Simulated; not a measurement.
# C₄H₁₅GeNSi: a spread of methods and bases, part 2 of 2

Gaussian basis; the settings change from run to run. Earlier steps stand in the parts before.

### 9 r2SCAN/cc-pVTZ

Options: charge +1, multiplicity 2, restricted open-shell orbitals, rVV10 dispersion.

Contents of in.yaml:

```yaml
crystal:
  periodic: [false, false, false]
  atoms:
    - {symbol: C, position_ang: [-0.695924, -1.737543, 0.305317]}
    - {symbol: C, position_ang: [-0.583019, -0.216725, 0.248048]}
    - {symbol: C, position_ang: [-1.635777, 0.331991, -0.714347]}
    - {symbol: C, position_ang: [-0.836216, 0.326445, 1.650840]}
    - {symbol: N, position_ang: [0.772748, 0.167490, -0.216395]}
    - {symbol: Si, position_ang: [1.631014, -0.828550, -1.334867]}
    - {symbol: Ge, position_ang: [1.398463, 1.862780, 0.182689]}
    - {symbol: H, position_ang: [-1.689629, -2.024815, 0.655854]}
    - {symbol: H, position_ang: [-0.559204, -2.192546, -0.680286]}
    - {symbol: H, position_ang: [0.046102, -2.159663, 0.986123]}
    - {symbol: H, position_ang: [-1.582454, 1.421790, -0.767341]}
    - {symbol: H, position_ang: [-1.478306, -0.064855, -1.719839]}
    - {symbol: H, position_ang: [-2.643710, 0.057434, -0.391677]}
    - {symbol: H, position_ang: [-0.074463, -0.029152, 2.348049]}
    - {symbol: H, position_ang: [-1.813747, -0.002947, 2.009891]}
    - {symbol: H, position_ang: [-0.839782, 1.419954, 1.670753]}
    - {symbol: H, position_ang: [2.827038, -0.069088, -1.777025]}
    - {symbol: H, position_ang: [0.819910, -1.177268, -2.539154]}
    - {symbol: H, position_ang: [2.094075, -2.117057, -0.748141]}
    - {symbol: H, position_ang: [1.811767, 1.963175, 1.663409]}
    - {symbol: H, position_ang: [2.615093, 2.121353, -0.713063]}
    - {symbol: H, position_ang: [0.306718, 2.917601, -0.090241]}
basis:
  gaussian: {orbitals: cc-pVTZ}
total_charge: 1
magnetization: {spin_polarized: false, initial_magnetization: 1}
hamiltonian: {xc: {name: r2SCAN}, dispersion: rvv10}
output: {forces: true}
```

Run with:

```console
$ dft run in.yaml --threads 4 --pin off --events-out ev --progress --plain --max-ram 66560MiB --backend cuda --devices 0, --max-vram 37GiB
```

Log (excerpt; [...] marks lines left out):

```text
Functional definition: r2SCAN+rVV10
  name "r2SCAN+rVV10"
  cite "Furness, Kaplan, Ning, Perdew & Sun, J. Phys. Chem. Lett. 11, 8208 (2020) doi:10.1021/acs.jpclett.0c02405"
  cite "Furness, Kaplan, Ning, Perdew & Sun, J. Phys. Chem. Lett. 11, 9248 (2020) doi:10.1021/acs.jpclett.0c03077"
  cite "Vydrov & Van Voorhis, J. Chem. Phys. 133, 244103 (2010) doi:10.1063/1.3521275"
  cite "Sabatini, Gorni & de Gironcoli, Phys. Rev. B 87, 041108(R) (2013) doi:10.1103/PhysRevB.87.041108"
  cite "Ning et al., Phys. Rev. B 106, 075422 (2022) doi:10.1103/PhysRevB.106.075422"
  parent "r2scan"
[...]
2363 factors; their error is unknown
[...]
mean field -70266.11896412 eV, -2582.2322438453 hartree, gradient 6.4e-5 eV, S^2 0.750000; 3 other end points of the search recorded, 0 dependent functions left out
[...]
Atom 12 at    -2.643710     0.057434    -0.391677 Å, force     0.241269    -0.121133     0.199566 eV/Å
Atom 13 at    -0.074463    -0.029152     2.348049 Å, force    -0.044902    -0.019008    -0.006874 eV/Å
Atom 14 at    -1.813747    -0.002947     2.009891 Å, force     0.083044    -0.019686    -0.131746 eV/Å
Atom 15 at    -0.839782     1.419954     1.670753 Å, force    -0.058914    -0.018876     0.038064 eV/Å
Atom 16 at     2.827038    -0.069088    -1.777025 Å, force    -0.177399     0.049100     0.149875 eV/Å
Atom 17 at     0.819910    -1.177268    -2.539154 Å, force    -0.281600     0.165045     0.241015 eV/Å
Atom 18 at     2.094075    -2.117057    -0.748141 Å, force    -0.200254     0.115281     0.286621 eV/Å
Atom 19 at     1.811767     1.963175     1.663409 Å, force    -0.152547    -0.296439    -0.166364 eV/Å
Atom 20 at     2.615093     2.121353    -0.713063 Å, force    -0.218016    -0.222523     0.071369 eV/Å
Atom 21 at     0.306718     2.917601    -0.090241 Å, force    -0.029492    -0.403593     0.015884 eV/Å
Dipole moment:    -0.226379    -0.259745    -0.023947 e Å
```

It took 8.5 s on 1 × H100 (card shared with other runs) with 4 threads of AMD EPYC 7R13, shared host; peak host memory 1.2 GiB.

Largest force 2.705 eV/Å.

### 10 B2GP-PLYP/cc-pVDZ

Options: finite nuclei, the search for lower states set to light.

Changes to in.yaml since step 9:

```diff
@@ -26,6 +26,4 @@
 basis:
-  gaussian: {orbitals: cc-pVTZ}
-total_charge: 1
-magnetization: {spin_polarized: false, initial_magnetization: 1}
-hamiltonian: {xc: {name: r2SCAN}, dispersion: rvv10}
-output: {forces: true}
+  gaussian: {orbitals: cc-pVDZ, nuclear_model: gaussian}
+hamiltonian: {xc: {name: B2GP-PLYP}}
+scf: {lower_state_search: light}
```

Run with:

```console
$ dft run in.yaml --threads 4 --pin off --events-out ev --progress --plain --max-ram 66560MiB --backend cpu
```

Log (excerpt; [...] marks lines left out):

```text
Functional definition: B2GP-PLYP
  name "B2GP-PLYP"
  cite "Karton, Tarnopolsky, Lamère, Schatz & Martin, J. Phys. Chem. A 112, 12868 (2008) doi:10.1021/jp801805p"
  cite "Becke, Phys. Rev. A 38, 3098 (1988) doi:10.1103/PhysRevA.38.3098"
  cite "Lee, Yang & Parr, Phys. Rev. B 37, 785 (1988) doi:10.1103/PhysRevB.37.785"
[...]
1812 factors; integrals over basis functions are off by at most 1.2e-3 eV
[...]
mean field -70238.37050572 eV, -2581.2125068077 hartree, gradient 4.5e-6 eV, S^2 0.000000; 0 other end points of the search recorded, 0 dependent functions left out
19 core orbitals not correlated: weight in the atoms' cores, before any rotation towards them, 1.000 or more for the frozen orbitals, at most 0.000 for the correlated occupied ones
reference -70238.37066522 eV, -2581.2125126693 hartree; 27, 27 occupied and 144, 144 virtual orbitals, 1812 factors
second order -31.22484179 eV of doubles, -0.00000000 eV of singles
Total energy: -70249.61160827 eV, -2581.6256097069 hartree
```

Run time: 6 s. Hardware: 4 threads of AMD EPYC 7R13, shared host; peak memory 0.7 GiB.

### 11 All runs side by side

```
              level  charge  multiplicity  geometry  functions  energy (eV)   time
    PBE0/cc-pVTZ-DK       0             1   relaxed        437   -70876.251  3.6 s
     PBE0/def2-TZVP       0             1    scaled        330   -70244.793  3.7 s
      SPW92/cc-pVDZ       0             1   relaxed        190   -70105.610    2 s
       HF/def2-SVPD       0             1   relaxed        282   -70163.688  2.6 s
    B3LYP/def2-TZVP       0             1    scaled        330   -70280.407  1.6 s
r2SCANh/aug-pcseg-2       1             2   relaxed        684   -70269.392    8 s
     SVWN5/def2-SVP       0             1   relaxed        195   -70093.643  1.6 s
     r2SCAN/cc-pVTZ       1             2   relaxed        437   -70266.119  8.5 s
  B2GP-PLYP/cc-pVDZ       0             1   relaxed        190   -70249.612    6 s
```

### 12 Results

This closing draws on all 2 parts.

```
                                         quantity                  value
                                             runs                      9
                                         quickest  SVWN5/def2-SVP, 1.6 s
                                          slowest  r2SCAN/cc-pVTZ, 8.5 s
spread of total energies, same state and geometry               782.6 eV
                  dipole, same state and geometry         1.29 to 1.33 D
```

What this shows: r2SCAN/cc-pVTZ took 5 times as long as SVWN5/def2-SVP. The jobs differ in tasks and options as well as level. Total energies at one charge and spin differ by 783 eV between levels, so only differences within one level mean anything. Some of these runs are scalar-relativistic and others not, which shifts the totals of all-electron atoms past neon by several eV an atom and more; core potentials, where a basis has them, take the core out of the total altogether. At the PBE0-D4/def2-TZVP geometry and in the same state, the sound runs without point charges leave forces up to 0.78 eV/Å (SPW92/cc-pVDZ).
